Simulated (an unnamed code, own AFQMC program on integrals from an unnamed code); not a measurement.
# CuH (singlet): quantum Monte Carlo beside coupled cluster at distance Cu1–H2 = 1.485 Å, def2-TZVP, part 2 of 2

unnamed code, Gaussian basis, and an in-house AFQMC program on its integrals; all values are calculated; def2-TZVP, frozen cores.

### Step 9. CCSDT(Q) on RHF

in.yaml reads:

```yaml
crystal:
  periodic: [false, false, false]
  atoms:
    - {symbol: Cu, position_ang: [0.000000, 0.000000, 0.000000]}
    - {symbol: H, position_ang: [0.000000, 0.000000, 1.485034]}
basis:
  gaussian: {orbitals: def2-TZVP}
magnetization: {spin_polarized: false}
correlation: {method: ccsdt_q, electrons: outside_noble_gas}
```

The run is started by

```
dft run in.yaml --threads 1 --pin off --events-out ev --progress --plain --max-ram 1382MiB
```

The program printed:

```text
Functional definition: HF
  name "HF"
  cite "Fock, Z. Phys. 61, 126 (1930) doi:10.1007/BF01340294"
  parent pbe
  exchange = exact_x
  correlation = 0
812 factors; integrals over basis functions are off by at most 2.2e-7 eV
mean field evaluation 1: about -44608.4911 eV, gradient 6.3e1 eV
mean field evaluation 2: about -44608.4914 eV, gradient 6.3e1 eV
mean field evaluation 4: about -44612.2412 eV, gradient 3.5e0 eV
mean field evaluation 8: about -44612.2932 eV, gradient 9.0e-2 eV
mean field evaluation 16: about -44612.2844 eV, gradient 8.2e-1 eV
mean field -44612.29331770 eV, -1639.4715401270 hartree, gradient 2.2e-6 eV, S^2 0.000000; 1 other end points of the search recorded, 0 dependent functions left out
9 core orbitals not correlated: weight in the atoms' cores, before any rotation towards them, 1.000 or more for the frozen orbitals, at most 0.000 for the correlated occupied ones
reference -44612.29331770 eV, -1639.4715401270 hartree; 6, 6 occupied and 36, 36 virtual orbitals, 812 factors
second order -12.04504241 eV of doubles, -0.00000000 eV of singles
cycle   1  -9.73872353 eV  change     2.3e0 eV  update   1.8e-1
cycle   2  -10.65906465 eV  change   -9.2e-1 eV  update   1.9e-1
cycle   3  -10.97076236 eV  change   -3.1e-1 eV  update   4.0e-2
cycle   4  -11.07133857 eV  change   -1.0e-1 eV  update   2.8e-2
cycle   5  -11.02395201 eV  change    4.7e-2 eV  update   2.0e-2
cycle   6  -11.01097297 eV  change    1.3e-2 eV  update   9.7e-3
cycle   7  -11.01386303 eV  change   -2.9e-3 eV  update   8.4e-3
cycle   8  -11.02259815 eV  change   -8.7e-3 eV  update   3.7e-3
cycle   9  -11.02620616 eV  change   -3.6e-3 eV  update   3.2e-3
cycle  10  -11.02296814 eV  change    3.2e-3 eV  update   1.4e-3
cycle  11  -11.02546856 eV  change   -2.5e-3 eV  update   8.4e-4
cycle  12  -11.02456335 eV  change    9.1e-4 eV  update   5.3e-4
cycle  13  -11.02408412 eV  change    4.8e-4 eV  update   2.1e-4
cycle  14  -11.02417061 eV  change   -8.6e-5 eV  update   1.1e-4
cycle  15  -11.02416819 eV  change    2.4e-6 eV  update   4.6e-5
cycle  16  -11.02417087 eV  change   -2.7e-6 eV  update   2.8e-5
cycle  17  -11.02415386 eV  change    1.7e-5 eV  update   1.5e-5
cycle  18  -11.02415659 eV  change   -2.7e-6 eV  update   9.5e-6
cycle  19  -11.02415406 eV  change    2.5e-6 eV  update   6.9e-6
cycle  20  -11.02414855 eV  change    5.5e-6 eV  update   3.2e-6
cycle  21  -11.02414472 eV  change    3.8e-6 eV  update   2.3e-6
cycle  22  -11.02414333 eV  change    1.4e-6 eV  update   1.2e-6
cycle  23  -11.02414390 eV  change   -5.7e-7 eV  update   6.5e-7
perturbative correction -0.00179154 eV, -0.0000658381 hartree
Total energy: -44623.31925314 eV, -1639.8767357809 hartree
```

Run time: 15 s. Hardware: 1 thread of Intel Xeon Platinum 8488C (Sapphire Rapids), shared host; peak memory 0.26 GiB.

From the report: correlation -11.0259 eV; T1 0.038; largest double amplitude 0.06.

### Step 10. Phaseless AFQMC, CISD trial on RHF

It reads the integrals that the CCSD(T) run on this determinant wrote.

The run is started by

```
afqmc ham --method phaseless --trial cisd --walkers 60 --populations 1 --least-time 40 --time-step 0.005 --steps-per-block 50 --equilibration-blocks 40 --max-blocks 300 --target-error 0.00042 --factor-cut 1e-05 --seed 5779 --release-times 0.24,0.6,1.2,2,3,4.2 --release-step 0.04 --release-every 4 --taylor-order 6
```

The program printed:

```text
orbitals 42  electrons 6 6  factors 344 of 521
reference energy -1639.47153957 Eh
CCSD correlation -0.39104414 Eh in 16 cycles, weight of the determinant in the CISD state 0.8876
energy of the start -1639.862584 Eh
 block  time / (1/Eh)  mean weight  energy / Eh
     1     0.250  1.0056  -1639.860750
     2     0.500  1.0016  -1639.878784
     3     0.750  1.0009  -1639.867697
     4     1.000  0.9999  -1639.862659
     5     1.250  1.0024  -1639.905233
     6     1.500  1.0008  -1639.872152
     7     1.750  1.0007  -1639.872617
     8     2.000  1.0003  -1639.894765
     9     2.250  0.9993  -1639.891482
    10     2.500  1.0041  -1639.882237
    17     4.250  0.9967  -1639.860541
    25     6.250  1.0022  -1639.869889
    33     8.250  1.0057  -1639.875060
    41    10.250  0.9986  -1639.880387
    49    12.250  0.9994  -1639.874124
    57    14.250  1.0004  -1639.879211
    65    16.250  1.0006  -1639.865194
    73    18.250  1.0010  -1639.864632
    81    20.250  0.9993  -1639.854022
    89    22.250  1.0023  -1639.889089
    97    24.250  1.0015  -1639.869623
   105    26.250  1.0019  -1639.880952
   113    28.250  1.0030  -1639.872903
   121    30.250  0.9975  -1639.861029
   129    32.250  1.0015  -1639.873331
   137    34.250  1.0034  -1639.874916
   145    36.250  0.9968  -1639.889516
   153    38.250  1.0013  -1639.894279
   161    40.250  1.0000  -1639.871849
   169    42.250  1.0055  -1639.889990
   177    44.250  0.9934  -1639.885687
   185    46.250  0.9969  -1639.902358
   193    48.250  1.0027  -1639.866527
   201    50.250  1.0025  -1639.869432
   209    52.250  1.0032  -1639.891074
   217    54.250  1.0008  -1639.883644
   225    56.250  1.0030  -1639.854818
   233    58.250  1.0060  -1639.877894
   241    60.250  0.9964  -1639.871794
   249    62.250  1.0027  -1639.866594
   257    64.250  1.0007  -1639.891853
   265    66.250  1.0019  -1639.866341
   273    68.250  0.9974  -1639.883894
   281    70.250  0.9994  -1639.870425
   289    72.250  1.0017  -1639.860759
   297    74.250  1.0018  -1639.881388
   305    76.250  0.9953  -1639.876537
   313    78.250  1.0043  -1639.873202
   321    80.250  1.0034  -1639.886384
   329    82.250  0.9977  -1639.878045
   337    84.250  0.9975  -1639.885639
blocks merged  error / Eh  count
     1  0.000839  300
     2  0.000937  150
     4  0.001063  75
     8  0.000966  37
    16  0.000778  18
    32  0.000697  9
released: time / (1/Eh)  energy / Eh  error  mean overlap
  0.24  -1639.877394  0.001598  0.9986
  0.60  -1639.876173  0.001410  1.0020
  1.20  -1639.877419  0.002227  0.9968
  2.00  -1639.874936  0.005021  1.0114
  3.00  -1639.871092  0.005881  1.0532
  4.20  -1639.871681  0.014224  0.9768
energy -1639.877106 +/- 0.000966 Eh
```

Hardware: 1 thread of Intel Xeon Platinum 8488C (Sapphire Rapids), shared host.

Energy -44623.3293 ± 0.0263 eV. Caveats: constraint bias not in the error; error above the target.

### Step 11. Phaseless AFQMC, single-determinant trial on RHF

It reads the integrals that the CCSD(T) run on this determinant wrote.

The run is started by

```
afqmc ham --method phaseless --trial hf --walkers 120 --populations 1 --least-time 40 --time-step 0.005 --steps-per-block 20 --equilibration-blocks 160 --max-blocks 600 --target-error 0.00126 --factor-cut 1e-05 --seed 809 --taylor-order 6
```

The program printed:

```text
orbitals 42  electrons 6 6  factors 344 of 521
reference energy -1639.47153957 Eh
CCSD correlation -0.39104414 Eh in 16 cycles, weight of the determinant in the CISD state 0.8876
energy of the start -1639.471540 Eh
 block  time / (1/Eh)  mean weight  energy / Eh
     1     0.100  1.0053  -1639.647061
     2     0.200  1.0029  -1639.786946
     3     0.300  1.0059  -1639.861033
     4     0.400  1.0067  -1639.799755
     5     0.500  1.0004  -1639.822925
     6     0.600  1.0019  -1639.895940
     7     0.700  1.0020  -1639.827064
     8     0.800  1.0003  -1639.924060
     9     0.900  1.0030  -1639.918745
    10     1.000  1.0070  -1639.870219
    20     2.000  0.9982  -1639.851792
    39     3.900  0.9951  -1639.862403
    58     5.800  1.0011  -1639.870670
    77     7.700  1.0025  -1639.820463
    96     9.600  1.0004  -1639.883103
   115    11.500  0.9968  -1639.836524
   134    13.400  1.0035  -1639.941967
   153    15.300  0.9969  -1639.813052
   172    17.200  1.0019  -1639.814541
   191    19.100  1.0022  -1639.909793
   210    21.000  1.0016  -1639.947221
   229    22.900  0.9990  -1639.912479
   248    24.800  1.0002  -1639.854333
   267    26.700  1.0027  -1639.870953
   286    28.600  0.9990  -1639.951957
   305    30.500  1.0010  -1639.852169
   324    32.400  0.9997  -1639.901428
   343    34.300  1.0037  -1639.820592
   362    36.200  0.9969  -1639.834107
   381    38.100  1.0004  -1639.920558
   400    40.000  1.0013  -1639.855935
   419    41.900  1.0032  -1639.929290
   438    43.800  0.9975  -1639.887692
   457    45.700  1.0032  -1639.862622
   476    47.600  0.9978  -1639.823585
   495    49.500  1.0001  -1639.996407
   514    51.400  1.0022  -1639.879722
   533    53.300  0.9953  -1639.855755
   552    55.200  1.0011  -1639.890234
   571    57.100  0.9992  -1639.940150
   590    59.000  0.9983  -1639.927427
   609    60.900  0.9994  -1639.963068
   628    62.800  0.9988  -1639.838583
   647    64.700  1.0035  -1639.999846
   666    66.600  0.9978  -1639.908585
   685    68.500  1.0016  -1639.914944
   704    70.400  1.0030  -1639.835085
   723    72.300  0.9917  -1639.833520
   742    74.200  1.0002  -1639.858056
blocks merged  error / Eh  count
     1  0.001849  600
     2  0.002270  300
     4  0.002613  150
     8  0.003040  75
    16  0.003358  37
    32  0.003276  18
    64  0.003418  9
energy -1639.887798 +/- 0.003358 Eh
```

Energy -44623.6203 ± 0.0914 eV. Caveats: constraint bias not in the error; error above the target.

### Step 12. UHF

in.yaml reads:

```yaml
crystal:
  periodic: [false, false, false]
  atoms:
    - {symbol: Cu, position_ang: [0.000000, 0.000000, 0.000000]}
    - {symbol: H, position_ang: [0.000000, 0.000000, 1.485034]}
basis:
  gaussian: {orbitals: def2-TZVP}
magnetization: {spin_polarized: true, initial_magnetization: 0}
hamiltonian: {xc: hf}
output: {orbitals: {seedname: orbitals}}
```

The run is started by

```
dft run in.yaml --threads 1 --pin off --events-out ev --progress --plain --max-ram 1382MiB
```

The program printed:

```text
Functional definition: HF
  name "HF"
  cite "Fock, Z. Phys. 61, 126 (1930) doi:10.1007/BF01340294"
  parent pbe
  exchange = exact_x
  correlation = 0
521 factors; integrals over basis functions are off by at most 1.1e-3 eV
mean field evaluation 1: about -44608.4913 eV, gradient 4.5e1 eV
mean field evaluation 2: about -44608.4914 eV, gradient 4.5e1 eV
mean field evaluation 4: about -44612.2410 eV, gradient 2.5e0 eV
mean field evaluation 8: about -44612.2933 eV, gradient 5.9e-3 eV
mean field evaluation 16: about -44611.2645 eV, gradient 7.8e-2 eV
mean field evaluation 32: about -44606.2292 eV, gradient 1.8e1 eV
mean field evaluation 64: about -44611.7886 eV, gradient 5.3e-4 eV
mean field -44612.29330243 eV, -1639.4715395659 hartree, gradient 1.2e-5 eV, S^2 0.000000; 1 other end points of the search recorded, 0 dependent functions left out
reference -44612.29330243 eV, -1639.4715395659 hartree; 15, 15 occupied and 36, 36 virtual orbitals, 521 factors
Total energy: -44612.29330243 eV, -1639.4715395659 hartree
```

It took 1.8 s on 1 thread of Intel Xeon Platinum 8488C (Sapphire Rapids), shared host.

From the report: ⟨S²⟩ of the determinant 0.000 (pure singlet: 0.00).

### Step 13. All levels side by side

On the RHF determinant, counted from CCSDT(Q) (a yardstick, not exact):

```
                                                             level  energy (eV)  from CCSDT(Q) (kcal/mol)  statistical error (kcal/mol)
                                                                HF  -44612.2933                   +254.26                                       
                                                               MP2  -44624.3383                    -23.50                                       
                                                              CCSD  -44622.9342                     +8.88                                       
                                                           CCSD(T)  -44623.3225                     -0.07                                       
                                                          CCSDT(Q)  -44623.3193                      0.00                                       
               Phaseless AFQMC, CISD trial, step 0.005, 60 walkers  -44623.3293                     -0.23                          0.61
Phaseless AFQMC, single-determinant trial, step 0.005, 120 walkers  -44623.6203                     -6.94                          2.11
```

The functionals' totals stand on their own zeros and serve differences with other points: PBE -44649.664 eV; r2SCAN -44655.778 eV; PBE0 -44649.483 eV; B3LYP -44657.761 eV; wB97M-V -44653.608 eV; B2PLYP -44647.952 eV.

### Step 14. Outcome

What follows sums up all 2 parts.

| quantity | value |
| --- | --- |
| CCSD(T) on RHF from CCSDT(Q) | -0.07 kcal/mol |
| Phaseless AFQMC, CISD trial on RHF from CCSDT(Q) | -0.23 ± 0.61 kcal/mol |
| Phaseless AFQMC, single-determinant trial on RHF from CCSDT(Q) | -6.94 ± 2.11 kcal/mol |

In words: On RHF the phaseless walk with the CISD trial lies -0.23 kcal/mol from CCSDT(Q), within three error bars. Error bars are statistical and leave out the constraint, the time step and what remains of the start.
